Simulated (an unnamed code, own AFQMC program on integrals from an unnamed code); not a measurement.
# SiGeH₃+ (triplet): quantum Monte Carlo beside coupled cluster, cc-pVDZ, part 2 of 2

unnamed code, Gaussian basis, and an in-house AFQMC program on its integrals; all values are calculated; cc-pVDZ, frozen cores. The steps go on from the part before.

## Step 9: CCSDT(Q) on UHF

Input file in.yaml:

```yaml
crystal:
  periodic: [false, false, false]
  atoms:
    - {symbol: Si, position_ang: [-0.005941, 0.000000, 1.692878]}
    - {symbol: Ge, position_ang: [-0.001466, 0.000000, -0.747359]}
    - {symbol: H, position_ang: [1.461722, -0.000031, 1.996378]}
    - {symbol: H, position_ang: [-0.595235, 1.204279, 2.346671]}
    - {symbol: H, position_ang: [-0.595286, -1.204254, 2.346671]}
basis:
  gaussian: {orbitals: cc-pVDZ}
total_charge: 1
magnetization: {spin_polarized: true, initial_magnetization: 2}
correlation: {method: ccsdt_q, electrons: outside_noble_gas}
```

Command:

```bash
$ dft run in.yaml --threads 1 --pin off --events-out ev --progress --plain --max-ram 1382MiB
```

Standard output, shortened:

```text
Functional definition: HF
  name "HF"
  cite "Fock, Z. Phys. 61, 126 (1930) doi:10.1007/BF01340294"
  parent pbe
[...]
1176 factors; integrals over basis functions are off by at most 1.6e-7 eV
[...]
mean field -64373.33467800 eV, -2365.6764156031 hartree, gradient 1.7e-6 eV, S^2 2.014998; 7 other end points of the search recorded, 0 dependent functions left out
determinant -64373.33467800 eV, -2365.6764156031 hartree, with singles and doubles -64378.12732286 eV, -2365.8525420532 hartree
determinant -64373.25627916 eV, -2365.6735344988 hartree, with singles and doubles -64378.04321023 eV, -2365.8494509709 hartree
determinant -64370.81614157 eV, -2365.5838610966 hartree, with singles and doubles -64375.54030982 eV, -2365.7574710773 hartree
determinant -64373.33467800 eV, -2365.6764156031 hartree, with singles and doubles -64378.12752060 eV, -2365.8525493199 hartree
determinant -64373.25627916 eV, -2365.6735344988 hartree, with singles and doubles -64378.04342881 eV, -2365.8494590037 hartree
19 core orbitals not correlated: weight in the atoms' cores, before any rotation towards them, 1.000 or more for the frozen orbitals, at most 0.000 for the correlated occupied ones
reference -64373.33467800 eV, -2365.6764156031 hartree; 6, 4 occupied and 35, 37 virtual orbitals, 1176 factors
second order -3.71702016 eV of doubles, -0.00000000 eV of singles
cycle   1  -4.46929225 eV  change   -7.5e-1 eV  update   7.9e-2
[...]
cycle  18  -4.94210462 eV  change    1.7e-7 eV  update   7.5e-7
perturbative correction -0.00481980 eV, -0.0001771246 hartree
Total energy: -64378.28160243 eV, -2365.8582117226 hartree
```

Run time: 28 s. Hardware: 1 thread of Arm Neoverse V2, shared host; peak memory 0.38 GiB.

From the report: ⟨S²⟩ of the determinant 2.015 (pure triplet: 2.00); correlation -4.9469 eV; T1 0.019; largest double amplitude 0.06.

## Step 10: Phaseless AFQMC, CISD trial on UHF

It reads the integrals that the CCSD(T) run on this determinant wrote.

Command:

```bash
$ afqmc ham --method phaseless --trial cisd --walkers 60 --populations 1 --least-time 40 --time-step 0.005 --steps-per-block 50 --equilibration-blocks 28 --max-blocks 300 --target-error 0.00038 --factor-cut 1e-05 --start spin_pure --seed 3504 --release-times 0.24,0.51,0.99,1.62,2.4 --release-step 0.03 --release-every 4 --taylor-order 6
```

Standard output:

```text
orbitals 41  electrons 6 4  factors 314 of 640
reference energy -2365.67641361 Eh
CCSD correlation -0.17613399 Eh in 12 cycles, weight of the determinant in the CISD state 0.8822
energy of the start -2365.852237 Eh
 block  time / (1/Eh)  mean weight  energy / Eh
     1     0.250  1.0020  -2365.850297
     2     0.500  1.0005  -2365.850214
     3     0.750  1.0006  -2365.851210
     4     1.000  1.0028  -2365.852349
     5     1.250  1.0004  -2365.853229
     6     1.500  1.0009  -2365.855099
     7     1.750  1.0004  -2365.856519
     8     2.000  0.9984  -2365.857217
     9     2.250  0.9998  -2365.855809
    10     2.500  0.9973  -2365.856486
    13     3.250  1.0004  -2365.856109
    17     4.250  1.0003  -2365.858350
    21     5.250  1.0008  -2365.858273
    25     6.250  1.0010  -2365.856103
    29     7.250  1.0005  -2365.862612
    33     8.250  1.0001  -2365.856708
    37     9.250  0.9996  -2365.857694
    41    10.250  1.0003  -2365.856947
    45    11.250  1.0003  -2365.856024
    49    12.250  0.9984  -2365.856570
    53    13.250  1.0019  -2365.856966
    57    14.250  0.9975  -2365.857988
    61    15.250  0.9998  -2365.860737
    65    16.250  1.0011  -2365.855103
    69    17.250  0.9983  -2365.860015
    73    18.250  1.0005  -2365.854583
    77    19.250  1.0006  -2365.855811
    81    20.250  1.0019  -2365.858604
    85    21.250  1.0002  -2365.855457
    89    22.250  1.0005  -2365.861237
    93    23.250  0.9996  -2365.856627
    97    24.250  1.0008  -2365.857962
   101    25.250  0.9981  -2365.857706
   105    26.250  0.9999  -2365.854405
   109    27.250  1.0004  -2365.858733
   113    28.250  1.0020  -2365.854980
   117    29.250  1.0018  -2365.858763
   121    30.250  0.9999  -2365.855697
   125    31.250  0.9989  -2365.857228
   129    32.250  1.0008  -2365.853768
   133    33.250  0.9978  -2365.856764
   137    34.250  0.9988  -2365.860755
   141    35.250  0.9991  -2365.854541
   145    36.250  1.0003  -2365.862571
   149    37.250  0.9996  -2365.860039
   153    38.250  1.0001  -2365.857989
   157    39.250  1.0006  -2365.857866
   161    40.250  0.9980  -2365.865274
   165    41.250  1.0011  -2365.859098
   169    42.250  1.0006  -2365.859754
   173    43.250  0.9994  -2365.857467
   177    44.250  0.9987  -2365.855198
   181    45.250  1.0006  -2365.855948
   185    46.250  0.9990  -2365.857091
blocks merged  error / Eh  count
     1  0.000198  160
     2  0.000256  80
     4  0.000315  40
     8  0.000337  20
    16  0.000365  10
released: time / (1/Eh)  energy / Eh  error  mean overlap
  0.24  -2365.857707  0.000397  0.9944
  0.51  -2365.857784  0.000319  1.0039
  0.99  -2365.857949  0.000332  1.0190
  1.62  -2365.857767  0.000335  1.0371
  2.40  -2365.858101  0.000488  1.0164
energy -2365.857509 +/- 0.000337 Eh
```

Hardware: 1 thread of Arm Neoverse V2, shared host.

Energy -64378.2625 ± 0.0092 eV. Caveats: constraint bias not in the error.

## Step 11: Phaseless AFQMC, single-determinant trial on UHF

It reads the integrals that the CCSD(T) run on this determinant wrote.

Command:

```bash
$ afqmc ham --method phaseless --trial hf --walkers 120 --populations 1 --least-time 40 --time-step 0.005 --steps-per-block 20 --equilibration-blocks 112 --max-blocks 600 --target-error 0.00114 --factor-cut 1e-05 --start spin_pure --seed 7664 --taylor-order 6
```

Standard output:

```text
orbitals 41  electrons 6 4  factors 314 of 640
reference energy -2365.67641361 Eh
CCSD correlation -0.17613399 Eh in 12 cycles, weight of the determinant in the CISD state 0.8822
energy of the start -2365.676579 Eh
 block  time / (1/Eh)  mean weight  energy / Eh
     1     0.100  1.0008  -2365.703738
     2     0.200  1.0011  -2365.725595
     3     0.300  1.0016  -2365.746153
     4     0.400  1.0014  -2365.762318
     5     0.500  0.9996  -2365.776007
     6     0.600  1.0018  -2365.784315
     7     0.700  1.0002  -2365.792266
     8     0.800  1.0006  -2365.797657
     9     0.900  1.0010  -2365.803537
    10     1.000  0.9983  -2365.808435
    18     1.800  0.9986  -2365.833961
    35     3.500  1.0001  -2365.853524
    52     5.200  1.0010  -2365.843893
    69     6.900  1.0006  -2365.865057
    86     8.600  0.9992  -2365.862318
   103    10.300  1.0010  -2365.864488
   120    12.000  0.9991  -2365.837689
   137    13.700  1.0012  -2365.864141
   154    15.400  0.9983  -2365.866883
   171    17.100  0.9986  -2365.849073
   188    18.800  1.0014  -2365.855730
   205    20.500  1.0007  -2365.858767
   222    22.200  1.0000  -2365.865459
   239    23.900  1.0013  -2365.860058
   256    25.600  0.9990  -2365.874643
   273    27.300  1.0007  -2365.882254
   290    29.000  1.0002  -2365.864012
   307    30.700  0.9997  -2365.859531
   324    32.400  0.9991  -2365.854763
   341    34.100  1.0002  -2365.872233
   358    35.800  0.9990  -2365.839722
   375    37.500  0.9995  -2365.850346
   392    39.200  0.9980  -2365.849777
   409    40.900  1.0014  -2365.855760
   426    42.600  1.0002  -2365.860922
   443    44.300  1.0016  -2365.857276
   460    46.000  1.0015  -2365.861579
   477    47.700  1.0017  -2365.848193
   494    49.400  1.0005  -2365.864525
   511    51.100  0.9995  -2365.860858
   528    52.800  1.0014  -2365.866171
   545    54.500  0.9996  -2365.866302
   562    56.200  1.0008  -2365.864150
   579    57.900  1.0007  -2365.852939
   596    59.600  1.0001  -2365.855130
   613    61.300  0.9995  -2365.862908
   630    63.000  1.0002  -2365.855446
   647    64.700  0.9994  -2365.858159
   664    66.400  1.0000  -2365.868922
   681    68.100  0.9992  -2365.845990
   698    69.800  0.9989  -2365.860990
blocks merged  error / Eh  count
     1  0.000444  600
     2  0.000603  300
     4  0.000808  150
     8  0.001065  75
    16  0.001312  37
    32  0.001488  18
    64  0.001422  9
energy -2365.857892 +/- 0.001488 Eh
```

Energy -64378.2729 ± 0.0405 eV. Caveats: constraint bias not in the error.

## Step 12: Free-projection AFQMC, CISD trial on UHF

It reads the integrals that the CCSD(T) run on this determinant wrote.

Command:

```bash
$ afqmc ham --method free --trial cisd --walkers 60 --time-step 0.03 --max-blocks 80 --target-error 0.00038 --factor-cut 1e-05 --seed 659 --times 0,0.21,0.42,0.81,1.2,1.8,2.4,3 --taylor-order 8
```

Standard output:

```text
orbitals 41  electrons 6 4  factors 314 of 640
reference energy -2365.67641361 Eh
CCSD correlation -0.17613399 Eh in 12 cycles, weight of the determinant in the CISD state 0.8822
repeat  energy at the last time / Eh  error
    10  -2365.857807  0.000595
    20  -2365.857901  0.000512
    30  -2365.858182  0.000404
    40  -2365.858115  0.000314
time / (1/Eh)  energy / Eh  error  mean overlap
  0.00  -2365.852339  0.000121  1.1319
  0.21  -2365.854191  0.000162  1.1375
  0.42  -2365.855407  0.000153  1.1407
  0.81  -2365.856669  0.000217  1.1352
  1.20  -2365.857005  0.000151  1.1554
  1.80  -2365.857625  0.000228  1.1576
  2.40  -2365.858434  0.000329  1.1220
  3.00  -2365.858084  0.000308  1.1444
energy -2365.858084 +/- 0.000308 Eh
```

Energy -64378.2781 ± 0.0084 eV. Caveats: remainder of the start not in the error.

## Step 13: All levels side by side

On the UHF determinant, counted from CCSDT(Q) (a yardstick, not exact):

```csv
level,energy (eV),from CCSDT(Q) (meV),statistical error (meV)
HF,-64373.3346,+4947.0,
MP2,-64377.0516,+1230.0,
CCSD,-64378.1275,+154.1,
CCSD(T),-64378.2456,+36.0,
CCSDT(Q),-64378.2816,0.0,
"Phaseless AFQMC, CISD trial, step 0.005, 60 walkers",-64378.2625,+19.1,9.2
"Phaseless AFQMC, single-determinant trial, step 0.005, 120 walkers",-64378.2729,+8.7,40.5
"Free-projection AFQMC, CISD trial, step 0.03, 60 walkers",-64378.2781,+3.5,8.4
```

The functionals' totals stand on their own zeros and serve differences with other points: PBE -64420.360 eV; r2SCAN -64431.932 eV; PBE0 -64422.648 eV; B3LYP -64435.043 eV; wB97M-V -64429.173 eV; B2PLYP -64418.286 eV.

## Step 14: Results

What follows sums up all 2 parts.

```
                                                      quantity            value
                                  CCSD(T) on UHF from CCSDT(Q)        +36.0 meV
              Phaseless AFQMC, CISD trial on UHF from CCSDT(Q)  +19.1 ± 9.2 meV
Phaseless AFQMC, single-determinant trial on UHF from CCSDT(Q)  +8.7 ± 40.5 meV
        Free-projection AFQMC, CISD trial on UHF from CCSDT(Q)   +3.5 ± 8.4 meV
```

What this shows: On UHF the phaseless walk with the CISD trial lies +19.1 meV from CCSDT(Q), within three error bars. Free projection has no constraint; at the last time it gives +3.5 ± 8.4 meV, and from a start that isn't spin pure other spins can mix in. Error bars are statistical and leave out the constraint, the time step and what remains of the start.
